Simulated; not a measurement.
# CH4AlNSe: a spread of methods and bases

Aim: run CH4AlNSe under a spread of inputs, and see what each costs and gives.

The runs use an electronic-structure code, Gaussian basis; the settings change from run to run.

### 1 The molecule

An earlier PBE0-D4 in a triple-zeta def2 set relaxation fixed the geometry.

SMILES `[AlH2]/[N]=C\[SeH]`, 8 atoms, charge 0, spin multiplicity 1.

Atoms are counted from 1 here; the program's logs count them from 0.

Bond lengths: Al1–N2 1.752 Å, Al1–H5 1.579 Å, Al1–H6 1.579 Å, N2–C3 1.233 Å, C3–Se4 1.932 Å, C3–H7 1.097 Å, Se4–H8 1.469 Å. Angles: N2–Al1–H5 117.3°, N2–Al1–H6 117.3°, H5–Al1–H6 125.4°, Al1–N2–C3 177.5°, N2–C3–Se4 123.3°, N2–C3–H7 124.8°, Se4–C3–H7 111.9°, C3–Se4–H8 94.7°.

### 2 wPBEh/x2c-TZVPPall

Options: atoms shaken by 0.08 Å, a point charge of 2.00 e beside it, relativity set to none.

in.yaml reads:

```yaml
crystal:
  periodic: [false, false, false]
  atoms:
    - {symbol: Al, position_ang: [0.122464, 1.909142, -0.298515]}
    - {symbol: N, position_ang: [-0.178512, 0.316080, 0.046205]}
    - {symbol: C, position_ang: [-0.206602, -0.857650, 0.153496]}
    - {symbol: Se, position_ang: [1.413352, -2.219311, 0.015371]}
    - {symbol: H, position_ang: [-0.265231, 2.618120, -1.922979]}
    - {symbol: H, position_ang: [0.306535, 3.026365, 1.033079]}
    - {symbol: H, position_ang: [-1.321112, -1.459073, 0.560533]}
    - {symbol: H, position_ang: [0.464377, -3.356688, 0.434175]}
basis:
  gaussian: {orbitals: x2c-TZVPPall, point_charges: [{charge: 2.00, position_ang: [5.227, -0.838, -0.078]}]}
hamiltonian: {xc: {name: wPBEh}, pseudopotentials: {relativity: none}}
output: {forces: true}
```

Started as:

```console
$ dft run in.yaml --threads 2 --pin off --events-out ev --progress --plain --max-ram 4352MiB
```

Output:

```text
Functional definition: wPBEh
  name "wPBEh"
  cite "Heyd, Scuseria & Ernzerhof, J. Chem. Phys. 118, 8207 (2003) doi:10.1063/1.1564060"
  cite "Krukau, Vydrov, Izmaylov & Scuseria, J. Chem. Phys. 125, 224106 (2006) doi:10.1063/1.2404663"
  cite "Heyd & Scuseria, J. Chem. Phys. 120, 7274 (2004) doi:10.1063/1.1668634"
  cite "Ernzerhof & Perdew, J. Chem. Phys. 109, 3313 (1998) doi:10.1063/1.476928"
  cite "Perdew, Burke & Ernzerhof, Phys. Rev. Lett. 77, 3865 (1996) doi:10.1103/PhysRevLett.77.3865"
  parent pbe
  parameter a = 0.25
  parameter omega = 0.11/bohr
  exchange = wpbe_x - a*pbe_x_sr(omega) + a*exact_x_sr(omega)
  correlation = pbe_c
1277 factors; their error is unknown
104 factors; integrals over basis functions are off by at most 1.6e-6 eV
mean field evaluation 1: about -74148.3231 eV, gradient 6.4e1 eV
mean field evaluation 2: about -74114.1974 eV, gradient 1.2e2 eV
mean field evaluation 4: about -74155.9383 eV, gradient 1.3e1 eV
mean field evaluation 8: about -74156.4054 eV, gradient 6.7e-2 eV
mean field evaluation 16: about -74156.7268 eV, gradient 2.7e-4 eV
mean field -74156.72681637 eV, -2725.2094452669 hartree, gradient 6.3e-5 eV, S^2 0.000000; 0 other end points of the search recorded, 0 dependent functions left out
the calculation of the forces begins
reference -74156.72686394 eV, -2725.2094470150 hartree; 32, 32 occupied and 176, 176 virtual orbitals, 1277 factors
WARN: the results are in doubt because the basis set is contracted for relativity, which is off
Total energy: -74156.72686394 eV, -2725.2094470150 hartree
Atom 0 at     0.122464     1.909142    -0.298515 Å, force    -0.732398     6.093705    -1.183026 eV/Å
Atom 1 at    -0.178512     0.316080     0.046205 Å, force     0.533679    -0.622330    -0.150193 eV/Å
Atom 2 at    -0.206602    -0.857650     0.153496 Å, force    -3.245023    -4.844056     2.119365 eV/Å
Atom 3 at     1.413352    -2.219311     0.015371 Å, force    -1.987521    -0.368169     0.457466 eV/Å
Atom 4 at    -0.265231     2.618120    -1.922979 Å, force     0.713835    -1.079580     1.742248 eV/Å
Atom 5 at     0.306535     3.026365     1.033079 Å, force     0.194761    -1.277096    -1.190851 eV/Å
Atom 6 at    -1.321112    -1.459073     0.560533 Å, force     3.517735     1.193462    -1.386044 eV/Å
Atom 7 at     0.464377    -3.356688     0.434175 Å, force     1.572463     1.237559    -0.479777 eV/Å
Dipole moment:    -1.004452    -0.039927     0.099575 e Å
In doubt: the basis set is contracted for relativity, which is off
```

It took 7 s on 2 threads of Arm Neoverse V2, shared host; peak memory 0.57 GiB.

Largest force 6.251 eV/Å, dipole 4.85 D. The log holds a warning on this run.

### 3 SVWN5/cc-pVDZ

in.yaml reads:

```yaml
crystal:
  periodic: [false, false, false]
  atoms:
    - {symbol: Al, position_ang: [0.007754, 2.010045, -0.314811]}
    - {symbol: N, position_ang: [-0.198138, 0.297492, -0.006701]}
    - {symbol: C, position_ang: [-0.289868, -0.914964, 0.199255]}
    - {symbol: Se, position_ang: [1.202677, -2.132366, 0.052489]}
    - {symbol: H, position_ang: [-0.221089, 2.512435, -1.793993]}
    - {symbol: H, position_ang: [0.384162, 2.927087, 0.914042]}
    - {symbol: H, position_ang: [-1.214117, -1.432894, 0.484663]}
    - {symbol: H, position_ang: [0.420820, -3.323936, 0.409255]}
basis:
  gaussian: {orbitals: cc-pVDZ}
hamiltonian: {xc: {name: SVWN5}}
```

The command is unchanged.

Output:

```text
Functional definition: SVWN5
  name "SVWN5"
  cite "Dirac, Proc. Camb. Phil. Soc. 26, 376 (1930) doi:10.1017/S0305004100016108"
  cite "Slater, Phys. Rev. 81, 385 (1951) doi:10.1103/PhysRev.81.385"
  cite "Vosko, Wilk & Nusair, Can. J. Phys. 58, 1200 (1980) doi:10.1139/p80-159"
  exchange = slater_x
  correlation = vwn5_c
1247 factors; their error is unknown
mean field evaluation 1: about -74380.0715 eV, gradient 7.5e1 eV
mean field evaluation 2: about -74233.8011 eV, gradient 1.8e2 eV
mean field evaluation 4: about -74391.6697 eV, gradient 2.9e1 eV
mean field evaluation 8: about -74393.7344 eV, gradient 9.1e-2 eV
mean field evaluation 16: about -74393.6932 eV, gradient 1.6e-5 eV
mean field -74393.69316617 eV, -2733.9177980004 hartree, gradient 1.6e-5 eV, S^2 0.000000; 0 other end points of the search recorded, 0 dependent functions left out
reference -74393.69320721 eV, -2733.9177995087 hartree; 32, 32 occupied and 61, 61 virtual orbitals, 1247 factors
Total energy: -74393.69320721 eV, -2733.9177995087 hartree
```

Wall time 0.85 s (2 threads of Arm Neoverse V2, shared host).

### 4 B97/pcseg-2

Set apart from the defaults: the search for lower states set to full.

in.yaml: that of step 3 with these lines changed.

```diff
@@ -12,3 +12,5 @@
 basis:
-  gaussian: {orbitals: cc-pVDZ}
-hamiltonian: {xc: {name: SVWN5}}
+  gaussian: {orbitals: pcseg-2}
+hamiltonian: {xc: {name: B97}}
+scf: {lower_state_search: full}
+output: {forces: true}
```

Same command.

Output:

```text
Functional definition: B97
  name "B97"
  cite "Becke, J. Chem. Phys. 107, 8554 (1997) doi:10.1063/1.475007"
  parameter cx = 0.1943
  parameter cx0 = 0.8094
  parameter cx1 = 0.5073
  parameter cx2 = 0.7481
  parameter css0 = 0.1737
  parameter css1 = 2.3487
  parameter css2 = -2.4868
  parameter cos0 = 0.9454
  parameter cos1 = 0.7471
  parameter cos2 = -4.5961
  exchange = spin_sum(e_x_unif_s*poly(b97_u_x, cx0, cx1, cx2)) + cx*exact_x
  correlation = spin_sum(e_c_pw_same_spin*poly(b97_u_same, css0, css1, css2))
      + integral(e_c_pw_opposite_spin*poly(b97_u_opposite, cos0, cos1, cos2))
1177 factors; their error is unknown
mean field evaluation 1: about -74521.7244 eV, gradient 7.9e1 eV
mean field evaluation 2: about -74422.0465 eV, gradient 1.7e2 eV
mean field evaluation 4: about -74534.7289 eV, gradient 2.3e1 eV
mean field evaluation 8: about -74535.9340 eV, gradient 1.2e-1 eV
mean field evaluation 16: about -74536.1403 eV, gradient 7.0e-4 eV
mean field -74536.14031608 eV, -2739.1526342053 hartree, gradient 3.1e-5 eV, S^2 0.000000; 0 other end points of the search recorded, 0 dependent functions left out
the calculation of the forces begins
reference -74536.14035086 eV, -2739.1526354834 hartree; 32, 32 occupied and 161, 161 virtual orbitals, 1177 factors
Total energy: -74536.14035086 eV, -2739.1526354834 hartree
Atom 0 at     0.007754     2.010045    -0.314811 Å, force     0.011551     0.164143    -0.027910 eV/Å
Atom 1 at    -0.198138     0.297492    -0.006701 Å, force    -0.007671     0.281834    -0.041308 eV/Å
Atom 2 at    -0.289868    -0.914964     0.199255 Å, force    -0.257293    -0.194730     0.087045 eV/Å
Atom 3 at     1.202677    -2.132366     0.052489 Å, force     0.298711    -0.179025    -0.039277 eV/Å
Atom 4 at    -0.221089     2.512435    -1.793993 Å, force     0.007181     0.006322     0.027167 eV/Å
Atom 5 at     0.384162     2.927087     0.914042 Å, force    -0.005356    -0.002259    -0.028093 eV/Å
Atom 6 at    -1.214117    -1.432894     0.484663 Å, force    -0.012833    -0.001173     0.003254 eV/Å
Atom 7 at     0.420820    -3.323936     0.409255 Å, force    -0.034290    -0.075112     0.019122 eV/Å
Dipole moment:    -0.184715    -0.238413     0.077720 e Å
```

It took 13 s on 2 threads of Arm Neoverse V2, shared host; peak memory 0.59 GiB.

Largest force 0.350 eV/Å, dipole 1.50 D.

### 5 PBE/cc-pVTZ

Options: charge +1, multiplicity 2, atoms shaken by 0.03 Å, the search for lower states set to full.

in.yaml reads:

```yaml
crystal:
  periodic: [false, false, false]
  atoms:
    - {symbol: Al, position_ang: [0.019360, 1.985816, -0.342814]}
    - {symbol: N, position_ang: [-0.224600, 0.333325, -0.007979]}
    - {symbol: C, position_ang: [-0.315174, -0.923670, 0.214351]}
    - {symbol: Se, position_ang: [1.247517, -2.085590, 0.071526]}
    - {symbol: H, position_ang: [-0.216954, 2.596448, -1.848820]}
    - {symbol: H, position_ang: [0.379348, 2.903948, 0.893409]}
    - {symbol: H, position_ang: [-1.238769, -1.437296, 0.499788]}
    - {symbol: H, position_ang: [0.374115, -3.350159, 0.382224]}
basis:
  gaussian: {orbitals: cc-pVTZ}
total_charge: 1
magnetization: {spin_polarized: true, initial_magnetization: 1}
hamiltonian: {xc: {name: PBE}}
scf: {lower_state_search: full}
output: {forces: true}
```

The command is unchanged.

Output:

```text
Functional definition: PBE
  name "PBE"
  cite "Perdew, Burke & Ernzerhof, Phys. Rev. Lett. 77, 3865 (1996) doi:10.1103/PhysRevLett.77.3865"
  parent pbe
  parameter kappa = 0.804
  parameter beta = 0.06672455060314922
  exchange = pbe_x(kappa = kappa, mu = beta*pi^2/3)
  correlation = pbe_c(beta = beta)
1232 factors; their error is unknown
mean field evaluation 1: about -74467.4089 eV, gradient 9.8e1 eV
mean field evaluation 2: about -74094.3061 eV, gradient 1.8e2 eV
mean field evaluation 4: about -74502.2969 eV, gradient 3.8e1 eV
mean field evaluation 8: about -74514.1650 eV, gradient 1.2e1 eV
mean field evaluation 16: about -74515.1791 eV, gradient 8.0e-1 eV
mean field evaluation 32: about -74515.1599 eV, gradient 8.7e-6 eV
mean field evaluation 64: about -74485.7245 eV, gradient 4.3e1 eV
mean field evaluation 96: about -74496.0500 eV, gradient 1.2e1 eV
mean field evaluation 128: about -74515.1599 eV, gradient 1.4e-1 eV
mean field -74515.15990039 eV, -2738.3816181498 hartree, gradient 8.7e-6 eV, S^2 0.756816; 7 other end points of the search recorded, 0 dependent functions left out
the calculation of the forces begins
reference -74515.15994925 eV, -2738.3816199455 hartree; 32, 31 occupied and 161, 162 virtual orbitals, 1232 factors
Total energy: -74515.15994925 eV, -2738.3816199455 hartree
Atom 0 at     0.019360     1.985816    -0.342814 Å, force     0.123829     2.856581    -0.958070 eV/Å
Atom 1 at    -0.224600     0.333325    -0.007979 Å, force    -0.389777    -4.456813     0.504805 eV/Å
Atom 2 at    -0.315174    -0.923670     0.214351 Å, force     0.601946     1.989628    -0.146973 eV/Å
Atom 3 at     1.247517    -2.085590     0.071526 Å, force    -1.190632    -0.956789     0.197824 eV/Å
Atom 4 at    -0.216954     2.596448    -1.848820 Å, force     0.202576    -0.372188     0.359516 eV/Å
Atom 5 at     0.379348     2.903948     0.893409 Å, force    -0.059729     0.068182     0.222938 eV/Å
Atom 6 at    -1.238769    -1.437296     0.499788 Å, force    -0.116055    -0.074931     0.164515 eV/Å
Atom 7 at     0.374115    -3.350159     0.382224 Å, force     0.827842     0.946329    -0.344555 eV/Å
Dipole moment:    -0.313854     0.178402     0.027368 e Å
```

Wall time 31 s (2 threads of Arm Neoverse V2, shared host); peak memory 0.57 GiB.

Largest force 4.502 eV/Å, ⟨S²⟩ 0.757.

[end of part 1 of 2]
